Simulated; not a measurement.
**C₈H₁₈O: a spread of methods and bases**

Aim: run C₈H₁₈O under a spread of inputs, and see what each costs and gives.

Method: the settings change from run to run; program: unnamed code, Gaussian basis.

## (1) The molecule

The structure was relaxed beforehand with PBE0-D4 in a triple-zeta def2 set.

SMILES `CCCCC(CC)CO`, 27 atoms, charge 0, spin multiplicity 1.

Atoms are counted from 1 here; the program's logs count them from 0.

Bond lengths: C1–C2 1.520 Å, C1–H10 1.092 Å, C1–H11 1.092 Å, C1–H12 1.094 Å, C2–C3 1.524 Å, C2–H13 1.097 Å, C2–H14 1.095 Å, C3–C4 1.520 Å, C3–H15 1.095 Å, C3–H16 1.098 Å, C4–C5 1.525 Å, C4–H17 1.093 Å, C4–H18 1.097 Å, C5–C6 1.531 Å, C5–C8 1.524 Å, C5–H19 1.102 Å, C6–C7 1.521 Å, C6–H20 1.094 Å and more. Angles: C2–C1–H10 112.0°, C2–C1–H11 111.2°, C2–C1–H12 110.9°, H10–C1–H11 107.4°, H10–C1–H12 107.6°, H11–C1–H12 107.6°, C1–C2–C3 114.2°, C1–C2–H13 109.5°, C1–C2–H14 109.0°, C3–C2–H13 109.1°, C3–C2–H14 108.8°, H13–C2–H14 106.0°, C2–C3–C4 113.9°, C2–C3–H15 108.6°, C2–C3–H16 109.1°, C4–C3–H15 109.7°, C4–C3–H16 109.3°, H15–C3–H16 106.0° and more.

## (2) r2SCANh/cc-pVTZ

Set apart from the defaults: finite nuclei, D3(BJ) with three-body dispersion.

Contents of in.yaml:

```yaml
crystal:
  periodic: [false, false, false]
  atoms:
    - {symbol: C, position_ang: [-2.275049, -1.168751, -2.276075]}
    - {symbol: C, position_ang: [-0.761001, -1.053687, -2.351728]}
    - {symbol: C, position_ang: [-0.065955, -1.067927, -0.995380]}
    - {symbol: C, position_ang: [-0.379948, 0.141099, -0.129379]}
    - {symbol: C, position_ang: [0.256307, 0.108970, 1.256647]}
    - {symbol: C, position_ang: [1.785813, 0.047120, 1.243482]}
    - {symbol: C, position_ang: [2.476778, 1.181795, 0.501847]}
    - {symbol: C, position_ang: [-0.234568, 1.276403, 2.104477]}
    - {symbol: O, position_ang: [-1.632387, 1.274260, 2.309660]}
    - {symbol: H, position_ang: [-2.723728, -0.320496, -1.754610]}
    - {symbol: H, position_ang: [-2.718019, -1.209815, -3.273856]}
    - {symbol: H, position_ang: [-2.571560, -2.078055, -1.744410]}
    - {symbol: H, position_ang: [-0.489359, -0.133995, -2.883649]}
    - {symbol: H, position_ang: [-0.370054, -1.878579, -2.956638]}
    - {symbol: H, position_ang: [1.014977, -1.133745, -1.158215]}
    - {symbol: H, position_ang: [-0.347248, -1.982629, -0.456554]}
    - {symbol: H, position_ang: [-1.460426, 0.235214, 0.005192]}
    - {symbol: H, position_ang: [-0.065185, 1.053167, -0.651955]}
    - {symbol: H, position_ang: [-0.088790, -0.809200, 1.758368]}
    - {symbol: H, position_ang: [2.098911, -0.906680, 0.808909]}
    - {symbol: H, position_ang: [2.137988, 0.028308, 2.281278]}
    - {symbol: H, position_ang: [3.562113, 1.074458, 0.561389]}
    - {symbol: H, position_ang: [2.208681, 1.195977, -0.557170]}
    - {symbol: H, position_ang: [2.223399, 2.159219, 0.919207]}
    - {symbol: H, position_ang: [0.299624, 1.281103, 3.065952]}
    - {symbol: H, position_ang: [-0.016711, 2.225640, 1.607890]}
    - {symbol: H, position_ang: [-1.864613, 0.460828, 2.765331]}
basis:
  gaussian: {orbitals: cc-pVTZ, nuclear_model: gaussian}
hamiltonian: {xc: {name: r2SCANh}, dispersion: d3bjatm}
output: {forces: true}
```

On the command line:

```bash
$ dft run in.yaml --threads 4 --pin off --events-out ev --progress --plain --max-ram 66560MiB --backend cuda --devices 0, --max-vram 37GiB
```

The log of the run (excerpt; [...] marks lines left out):

```text
Functional definition: r2SCANh
  name "r2SCANh"
  cite "Bursch, Neugebauer, Ehlert & Grimme, J. Chem. Phys. 156, 134105 (2022) doi:10.1063/5.0086040"
  cite "Furness, Kaplan, Ning, Perdew & Sun, J. Phys. Chem. Lett. 11, 8208 (2020) doi:10.1021/acs.jpclett.0c02405"
  cite "Furness, Kaplan, Ning, Perdew & Sun, J. Phys. Chem. Lett. 11, 9248 (2020) doi:10.1021/acs.jpclett.0c03077"
  parent r2scan
[...]
2559 factors; their error is unknown
[...]
mean field -10634.27051670 eV, -390.8022333212 hartree, gradient 6.7e-5 eV, S^2 0.000000; 0 other end points of the search recorded, 0 dependent functions left out
[...]
reference -10634.27053200 eV, -390.8022338835 hartree; 37, 37 occupied and 485, 485 virtual orbitals, 2559 factors
Total energy: -10634.47954873 eV, -390.8099151066 hartree
Atom 0 at    -2.275049    -1.168751    -2.276075 Å, force    -0.143253    -0.002680     0.008945 eV/Å
Atom 1 at    -0.761001    -1.053687    -2.351728 Å, force     0.067351     0.006825    -0.133175 eV/Å
Atom 2 at    -0.065955    -1.067927    -0.995380 Å, force     0.095106    -0.103771     0.034404 eV/Å
Atom 3 at    -0.379948     0.141099    -0.129379 Å, force    -0.101704     0.108823    -0.042292 eV/Å
Atom 4 at     0.256307     0.108970     1.256647 Å, force    -0.032654    -0.086754     0.055038 eV/Å
Atom 5 at     1.785813     0.047120     1.243482 Å, force     0.086279    -0.117628     0.061112 eV/Å
[...]
Atom 11 at    -2.571560    -2.078055    -1.744410 Å, force     0.027749     0.070330    -0.037307 eV/Å
Atom 12 at    -0.489359    -0.133995    -2.883649 Å, force    -0.016987    -0.059180     0.040004 eV/Å
Atom 13 at    -0.370054    -1.878579    -2.956638 Å, force    -0.029911     0.057106     0.042087 eV/Å
Atom 14 at     1.014977    -1.133745    -1.158215 Å, force    -0.069298     0.010509     0.011633 eV/Å
Atom 15 at    -0.347248    -1.982629    -0.456554 Å, force     0.014959     0.055895    -0.028571 eV/Å
Atom 16 at    -1.460426     0.235214     0.005192 Å, force     0.077453    -0.007949     0.000035 eV/Å
Atom 17 at    -0.065185     1.053167    -0.651955 Å, force    -0.018125    -0.051725     0.032039 eV/Å
Atom 18 at    -0.088790    -0.809200     1.758368 Å, force     0.008873     0.050570    -0.025592 eV/Å
Atom 19 at     2.098911    -0.906680     0.808909 Å, force    -0.018915     0.065747     0.029615 eV/Å
Atom 20 at     2.137988     0.028308     2.281278 Å, force    -0.027770     0.004288    -0.069714 eV/Å
Atom 21 at     3.562113     1.074458     0.561389 Å, force    -0.086522     0.008278    -0.004268 eV/Å
Atom 22 at     2.208681     1.195977    -0.557170 Å, force     0.019641    -0.005136     0.082259 eV/Å
Atom 23 at     2.223399     2.159219     0.919207 Å, force     0.015744    -0.077217    -0.031538 eV/Å
Atom 24 at     0.299624     1.281103     3.065952 Å, force    -0.021527     0.001334    -0.054436 eV/Å
Atom 25 at    -0.016711     2.225640     1.607890 Å, force    -0.023948    -0.065069     0.025863 eV/Å
Atom 26 at    -1.864613     0.460828     2.765331 Å, force     0.040951     0.056075    -0.038864 eV/Å
Dipole moment:     0.199077    -0.252885     0.065969 e Å
```

Run time: 11 s. Hardware: 1 × H100 (card shared with other runs) with 4 threads of AMD EPYC 7R13, shared host.

Largest force 0.212 eV/Å, dipole 1.58 D.

## (3) wPBEh/cc-pVDZ

Options: charge +1, multiplicity 2, density fitting with def2-universal-jkfit, finite nuclei.

Changes to in.yaml since step 2:

```diff
@@ -31,4 +31,6 @@
 basis:
-  gaussian: {orbitals: cc-pVTZ, nuclear_model: gaussian}
-hamiltonian: {xc: {name: r2SCANh}, dispersion: d3bjatm}
+  gaussian: {orbitals: cc-pVDZ, fitting: {mean_field: def2-universal-jkfit}, nuclear_model: gaussian}
+total_charge: 1
+magnetization: {spin_polarized: true, initial_magnetization: 1}
+hamiltonian: {xc: {name: wPBEh}}
 output: {forces: true}
```

On the command line:

```bash
$ dft run in.yaml --threads 4 --pin off --events-out ev --progress --plain --max-ram 66560MiB --backend cpu
```

The log of the run (excerpt; [...] marks lines left out):

```text
Functional definition: wPBEh
  name "wPBEh"
  cite "Heyd, Scuseria & Ernzerhof, J. Chem. Phys. 118, 8207 (2003) doi:10.1063/1.1564060"
  cite "Krukau, Vydrov, Izmaylov & Scuseria, J. Chem. Phys. 125, 224106 (2006) doi:10.1063/1.2404663"
  cite "Heyd & Scuseria, J. Chem. Phys. 120, 7274 (2004) doi:10.1063/1.1668634"
  cite "Ernzerhof & Perdew, J. Chem. Phys. 109, 3313 (1998) doi:10.1063/1.476928"
  cite "Perdew, Burke & Ernzerhof, Phys. Rev. Lett. 77, 3865 (1996) doi:10.1103/PhysRevLett.77.3865"
  parent pbe
[...]
1001 factors; integrals over basis functions are off by at most 2.3e-1 eV
1001 factors; integrals over basis functions are off by at most 1.8e-7 eV
[...]
mean field -10616.42740160 eV, -390.1465109357 hartree, gradient 9.2e-6 eV, S^2 0.753283; 8 other end points of the search recorded, 0 dependent functions left out
[...]
Atom 17 at    -0.065185     1.053167    -0.651955 Å, force     0.045313     0.172438    -0.135865 eV/Å
Atom 18 at    -0.088790    -0.809200     1.758368 Å, force    -0.057429    -0.144146     0.150117 eV/Å
Atom 19 at     2.098911    -0.906680     0.808909 Å, force    -0.139824    -0.444727    -0.076835 eV/Å
Atom 20 at     2.137988     0.028308     2.281278 Å, force     0.172982    -0.174226     0.205766 eV/Å
Atom 21 at     3.562113     1.074458     0.561389 Å, force     0.242172    -0.015959     0.064089 eV/Å
Atom 22 at     2.208681     1.195977    -0.557170 Å, force    -0.034505     0.030032    -0.277449 eV/Å
Atom 23 at     2.223399     2.159219     0.919207 Å, force     0.014433     0.338764     0.142180 eV/Å
Atom 24 at     0.299624     1.281103     3.065952 Å, force     0.149246    -0.569564     0.355784 eV/Å
Atom 25 at    -0.016711     2.225640     1.607890 Å, force    -0.048257     0.177721    -0.086144 eV/Å
Atom 26 at    -1.864613     0.460828     2.765331 Å, force    -0.332114    -0.592578     0.600957 eV/Å
Dipole moment:    -0.050056     0.000376     0.701683 e Å
```

It took 28 s on 4 threads of AMD EPYC 7R13, shared host; peak memory 1.5 GiB.

Largest force 3.008 eV/Å, ⟨S²⟩ 0.753.

## (4) CCSD/def2-TZVP

This run has multiplicity 3.

Changes to in.yaml since step 3:

```diff
@@ -31,6 +31,5 @@
 basis:
-  gaussian: {orbitals: cc-pVDZ, fitting: {mean_field: def2-universal-jkfit}, nuclear_model: gaussian}
-total_charge: 1
-magnetization: {spin_polarized: true, initial_magnetization: 1}
-hamiltonian: {xc: {name: wPBEh}}
-output: {forces: true}
+  gaussian: {orbitals: def2-TZVP}
+magnetization: {spin_polarized: true, initial_magnetization: 2}
+hamiltonian: {xc: {name: HF}}
+correlation: {method: ccsd}
```

On the command line:

```bash
$ dft run in.yaml --threads 4 --pin off --events-out ev --progress --plain --max-ram 66560MiB --backend cuda --devices 0, --max-vram 37GiB
```

The log of the run (excerpt; [...] marks lines left out):

```text
Functional definition: HF
  name "HF"
  cite "Fock, Z. Phys. 61, 126 (1930) doi:10.1007/BF01340294"
  parent pbe
[...]
2697 factors; integrals over basis functions are off by at most 1.2e-3 eV
[...]
mean field -10563.26654018 eV, -388.1928853124 hartree, gradient 1.6e-6 eV, S^2 2.011100; 3 other end points of the search recorded, 0 dependent functions left out
determinant -10563.26654018 eV, -388.1928853124 hartree, with singles and doubles -10608.92896243 eV, -389.8709483789 hartree
determinant -10560.54156345 eV, -388.0927442648 hartree, with singles and doubles -10606.82039625 eV, -389.7934600011 hartree
9 core orbitals not correlated: weight in the atoms' cores, before any rotation towards them, 1.000 or more for the frozen orbitals, at most 0.000 for the correlated occupied ones
reference -10563.26654018 eV, -388.1928853124 hartree; 29, 27 occupied and 349, 351 virtual orbitals, 2697 factors
second order -42.32973578 eV of doubles, -0.00000000 eV of singles
cycle   1  -45.22764302 eV  change    -3.2e0 eV  update   4.7e-2
[...]
cycle  14  -45.35982694 eV  change    5.2e-5 eV  update   5.9e-5
Total energy: -10608.62636712 eV, -389.8598282063 hartree
```

It took 90 s on 1 × H100 (card shared with other runs) with 4 threads of AMD EPYC 7R13, shared host; peak host memory 4.5 GiB.

⟨S²⟩ 2.011, T1 0.023.

## (5) BHLYP/cc-pVTZ-DK

Set apart from the defaults: high accuracy.

Changes to in.yaml since step 4:

```diff
@@ -31,5 +31,5 @@
 basis:
-  gaussian: {orbitals: def2-TZVP}
-magnetization: {spin_polarized: true, initial_magnetization: 2}
-hamiltonian: {xc: {name: HF}}
-correlation: {method: ccsd}
+  gaussian: {orbitals: cc-pVTZ-DK}
+hamiltonian: {xc: {name: BHLYP}}
+accuracy: high
+output: {forces: true}
```

Launched as before.

The log of the run (excerpt; [...] marks lines left out):

```text
Functional definition: BHLYP
  name "BHLYP"
  cite "Becke, J. Chem. Phys. 98, 1372 (1993) doi:10.1063/1.464304"
  cite "Becke, Phys. Rev. A 38, 3098 (1988) doi:10.1103/PhysRevA.38.3098"
  cite "Lee, Yang & Parr, Phys. Rev. B 37, 785 (1988) doi:10.1103/PhysRevB.37.785"
[...]
9751 factors; integrals over basis functions are off by at most 7.0e-8 eV
[...]
mean field -10639.08743223 eV, -390.9792517020 hartree, gradient 4.0e-8 eV, S^2 0.000000; 0 other end points of the search recorded, 0 dependent functions left out
[...]
reference -10639.08747325 eV, -390.9792532094 hartree; 37, 37 occupied and 485, 485 virtual orbitals, 9751 factors
Total energy: -10639.08747325 eV, -390.9792532094 hartree
Relativity: scalar
Atom 0 at    -2.275049    -1.168751    -2.276075 Å, force    -0.279704    -0.017564    -0.001931 eV/Å
[...]
Atom 17 at    -0.065185     1.053167    -0.651955 Å, force    -0.100759    -0.278413     0.147457 eV/Å
Atom 18 at    -0.088790    -0.809200     1.758368 Å, force     0.099888     0.272639    -0.146604 eV/Å
Atom 19 at     2.098911    -0.906680     0.808909 Å, force    -0.081638     0.298779     0.135621 eV/Å
Atom 20 at     2.137988     0.028308     2.281278 Å, force    -0.093710     0.010404    -0.309897 eV/Å
Atom 21 at     3.562113     1.074458     0.561389 Å, force    -0.302600     0.029005    -0.013188 eV/Å
Atom 22 at     2.208681     1.195977    -0.557170 Å, force     0.091317    -0.000073     0.315357 eV/Å
Atom 23 at     2.223399     2.159219     0.919207 Å, force     0.079155    -0.280123    -0.120330 eV/Å
Atom 24 at     0.299624     1.281103     3.065952 Å, force    -0.214742     0.007244    -0.299789 eV/Å
Atom 25 at    -0.016711     2.225640     1.607890 Å, force    -0.079412    -0.297260     0.172982 eV/Å
Atom 26 at    -1.864613     0.460828     2.765331 Å, force     0.070523     0.488482    -0.250466 eV/Å
Dipole moment:     0.217650    -0.261024     0.067199 e Å
```

Run time: 21 s. Hardware: 1 × H100 (card shared with other runs) with 4 threads of AMD EPYC 7R13, shared host; peak host memory 2.6 GiB.

Largest force 0.611 eV/Å, dipole 1.66 D.

## (6) B2PLYP/6-31++G**

Changes to in.yaml since step 5:

```diff
@@ -31,5 +31,4 @@
 basis:
-  gaussian: {orbitals: cc-pVTZ-DK}
-hamiltonian: {xc: {name: BHLYP}}
-accuracy: high
+  gaussian: {orbitals: "6-31++G**"}
+hamiltonian: {xc: {name: B2PLYP}}
 output: {forces: true}
```

On the command line:

```bash
$ dft run in.yaml --threads 4 --pin off --events-out ev --progress --plain --max-ram 66560MiB --backend cpu
```

The log of the run (excerpt; [...] marks lines left out):

```text
Functional definition: B2PLYP
  name "B2PLYP"
  cite "Grimme, J. Chem. Phys. 124, 034108 (2006) doi:10.1063/1.2148954"
  cite "Becke, Phys. Rev. A 38, 3098 (1988) doi:10.1103/PhysRevA.38.3098"
  cite "Lee, Yang & Parr, Phys. Rev. B 37, 785 (1988) doi:10.1103/PhysRevB.37.785"
[...]
2537 factors; integrals over basis functions are off by at most 1.4e-3 eV
[...]
mean field -10613.80112071 eV, -390.0499968934 hartree, gradient 5.8e-6 eV, S^2 0.000000; 0 other end points of the search recorded, 0 dependent functions left out
9 core orbitals not correlated: weight in the atoms' cores, before any rotation towards them, 1.000 or more for the frozen orbitals, at most 0.000 for the correlated occupied ones
reference -10613.80143476 eV, -390.0500084345 hartree; 28, 28 occupied and 242, 242 virtual orbitals, 2537 factors
second order -45.15275889 eV of doubles, -0.00000000 eV of singles
[...]
Atom 17 at    -0.065185     1.053167    -0.651955 Å, force    -0.001786     0.006786    -0.012622 eV/Å
Atom 18 at    -0.088790    -0.809200     1.758368 Å, force    -0.008136    -0.019953     0.009013 eV/Å
Atom 19 at     2.098911    -0.906680     0.808909 Å, force     0.015491    -0.001924     0.003939 eV/Å
Atom 20 at     2.137988     0.028308     2.281278 Å, force     0.014773    -0.001260     0.013485 eV/Å
Atom 21 at     3.562113     1.074458     0.561389 Å, force     0.013271    -0.000474     0.003405 eV/Å
Atom 22 at     2.208681     1.195977    -0.557170 Å, force     0.015882     0.003532     0.003495 eV/Å
Atom 23 at     2.223399     2.159219     0.919207 Å, force     0.010842     0.006114     0.000402 eV/Å
Atom 24 at     0.299624     1.281103     3.065952 Å, force    -0.031242     0.001524     0.001644 eV/Å
Atom 25 at    -0.016711     2.225640     1.607890 Å, force    -0.039871    -0.012002     0.022428 eV/Å
Atom 26 at    -1.864613     0.460828     2.765331 Å, force    -0.116863    -0.173604     0.128915 eV/Å
Dipole moment:     0.246479    -0.284078     0.054196 e Å
```

Wall time 34 s (4 threads of AMD EPYC 7R13, shared host).

Largest force 0.575 eV/Å, dipole 1.83 D.

## (7) RPA/x2c-TZVPPall

Options: coordinates scaled by 0.96.

Contents of in.yaml:

```yaml
crystal:
  periodic: [false, false, false]
  atoms:
    - {symbol: C, position_ang: [-2.184047, -1.122001, -2.185032]}
    - {symbol: C, position_ang: [-0.730561, -1.011540, -2.257659]}
    - {symbol: C, position_ang: [-0.063316, -1.025210, -0.955564]}
    - {symbol: C, position_ang: [-0.364750, 0.135455, -0.124204]}
    - {symbol: C, position_ang: [0.246055, 0.104611, 1.206381]}
    - {symbol: C, position_ang: [1.714381, 0.045235, 1.193742]}
    - {symbol: C, position_ang: [2.377707, 1.134523, 0.481773]}
    - {symbol: C, position_ang: [-0.225186, 1.225347, 2.020298]}
    - {symbol: O, position_ang: [-1.567092, 1.223290, 2.217273]}
    - {symbol: H, position_ang: [-2.614779, -0.307676, -1.684426]}
    - {symbol: H, position_ang: [-2.609298, -1.161422, -3.142902]}
    - {symbol: H, position_ang: [-2.468697, -1.994933, -1.674634]}
    - {symbol: H, position_ang: [-0.469784, -0.128635, -2.768303]}
    - {symbol: H, position_ang: [-0.355252, -1.803436, -2.838373]}
    - {symbol: H, position_ang: [0.974378, -1.088395, -1.111887]}
    - {symbol: H, position_ang: [-0.333358, -1.903324, -0.438292]}
    - {symbol: H, position_ang: [-1.402009, 0.225806, 0.004984]}
    - {symbol: H, position_ang: [-0.062578, 1.011040, -0.625876]}
    - {symbol: H, position_ang: [-0.085238, -0.776832, 1.688033]}
    - {symbol: H, position_ang: [2.014955, -0.870413, 0.776552]}
    - {symbol: H, position_ang: [2.052469, 0.027176, 2.190027]}
    - {symbol: H, position_ang: [3.419629, 1.031480, 0.538933]}
    - {symbol: H, position_ang: [2.120334, 1.148138, -0.534883]}
    - {symbol: H, position_ang: [2.134463, 2.072851, 0.882439]}
    - {symbol: H, position_ang: [0.287639, 1.229858, 2.943314]}
    - {symbol: H, position_ang: [-0.016043, 2.136614, 1.543574]}
    - {symbol: H, position_ang: [-1.790028, 0.442395, 2.654718]}
basis:
  gaussian: {orbitals: x2c-TZVPPall}
hamiltonian: {xc: {name: HSE06}}
correlation: {method: rpa}
```

On the command line:

```bash
$ dft run in.yaml --threads 4 --pin off --events-out ev --progress --plain --max-ram 66560MiB --backend cuda --devices 0, --max-vram 37GiB
```

The log of the run (excerpt; [...] marks lines left out):

```text
Functional definition: HSE06
  name "HSE06"
  cite "Heyd, Scuseria & Ernzerhof, J. Chem. Phys. 118, 8207 (2003) doi:10.1063/1.1564060"
  cite "Krukau, Vydrov, Izmaylov & Scuseria, J. Chem. Phys. 125, 224106 (2006) doi:10.1063/1.2404663"
  cite "Heyd & Scuseria, J. Chem. Phys. 120, 7274 (2004) doi:10.1063/1.1668634"
  cite "Ernzerhof & Perdew, J. Chem. Phys. 109, 3313 (1998) doi:10.1063/1.476928"
  cite "Perdew, Burke & Ernzerhof, Phys. Rev. Lett. 77, 3865 (1996) doi:10.1103/PhysRevLett.77.3865"
  parent pbe
[...]
  # The whole range is PBE's own exchange, as in plane waves. The composition of these papers is wPBEh.
[...]
3043 factors; integrals over basis functions are off by at most 1.2e-3 eV
164 factors; integrals over basis functions are off by at most 2.3e-7 eV
[...]
mean field -10631.43696381 eV, -390.6981021732 hartree, gradient 7.9e-6 eV, S^2 0.000000; 0 other end points of the search recorded, 0 dependent functions left out
9 core orbitals not correlated: weight in the atoms' cores, before any rotation towards them, 1.000 or more for the frozen orbitals, at most 0.000 for the correlated occupied ones
reference -10572.15697198 eV, -388.5196026548 hartree; 28, 28 occupied and 494, 494 virtual orbitals, 3043 factors
Total energy: -10641.35100506 eV, -391.0624364694 hartree
Relativity: scalar
```

It took 8 s on 1 × H100 (card shared with other runs) with 4 threads of AMD EPYC 7R13, shared host; peak host memory 3.2 GiB.

[end of part 1 of 2]
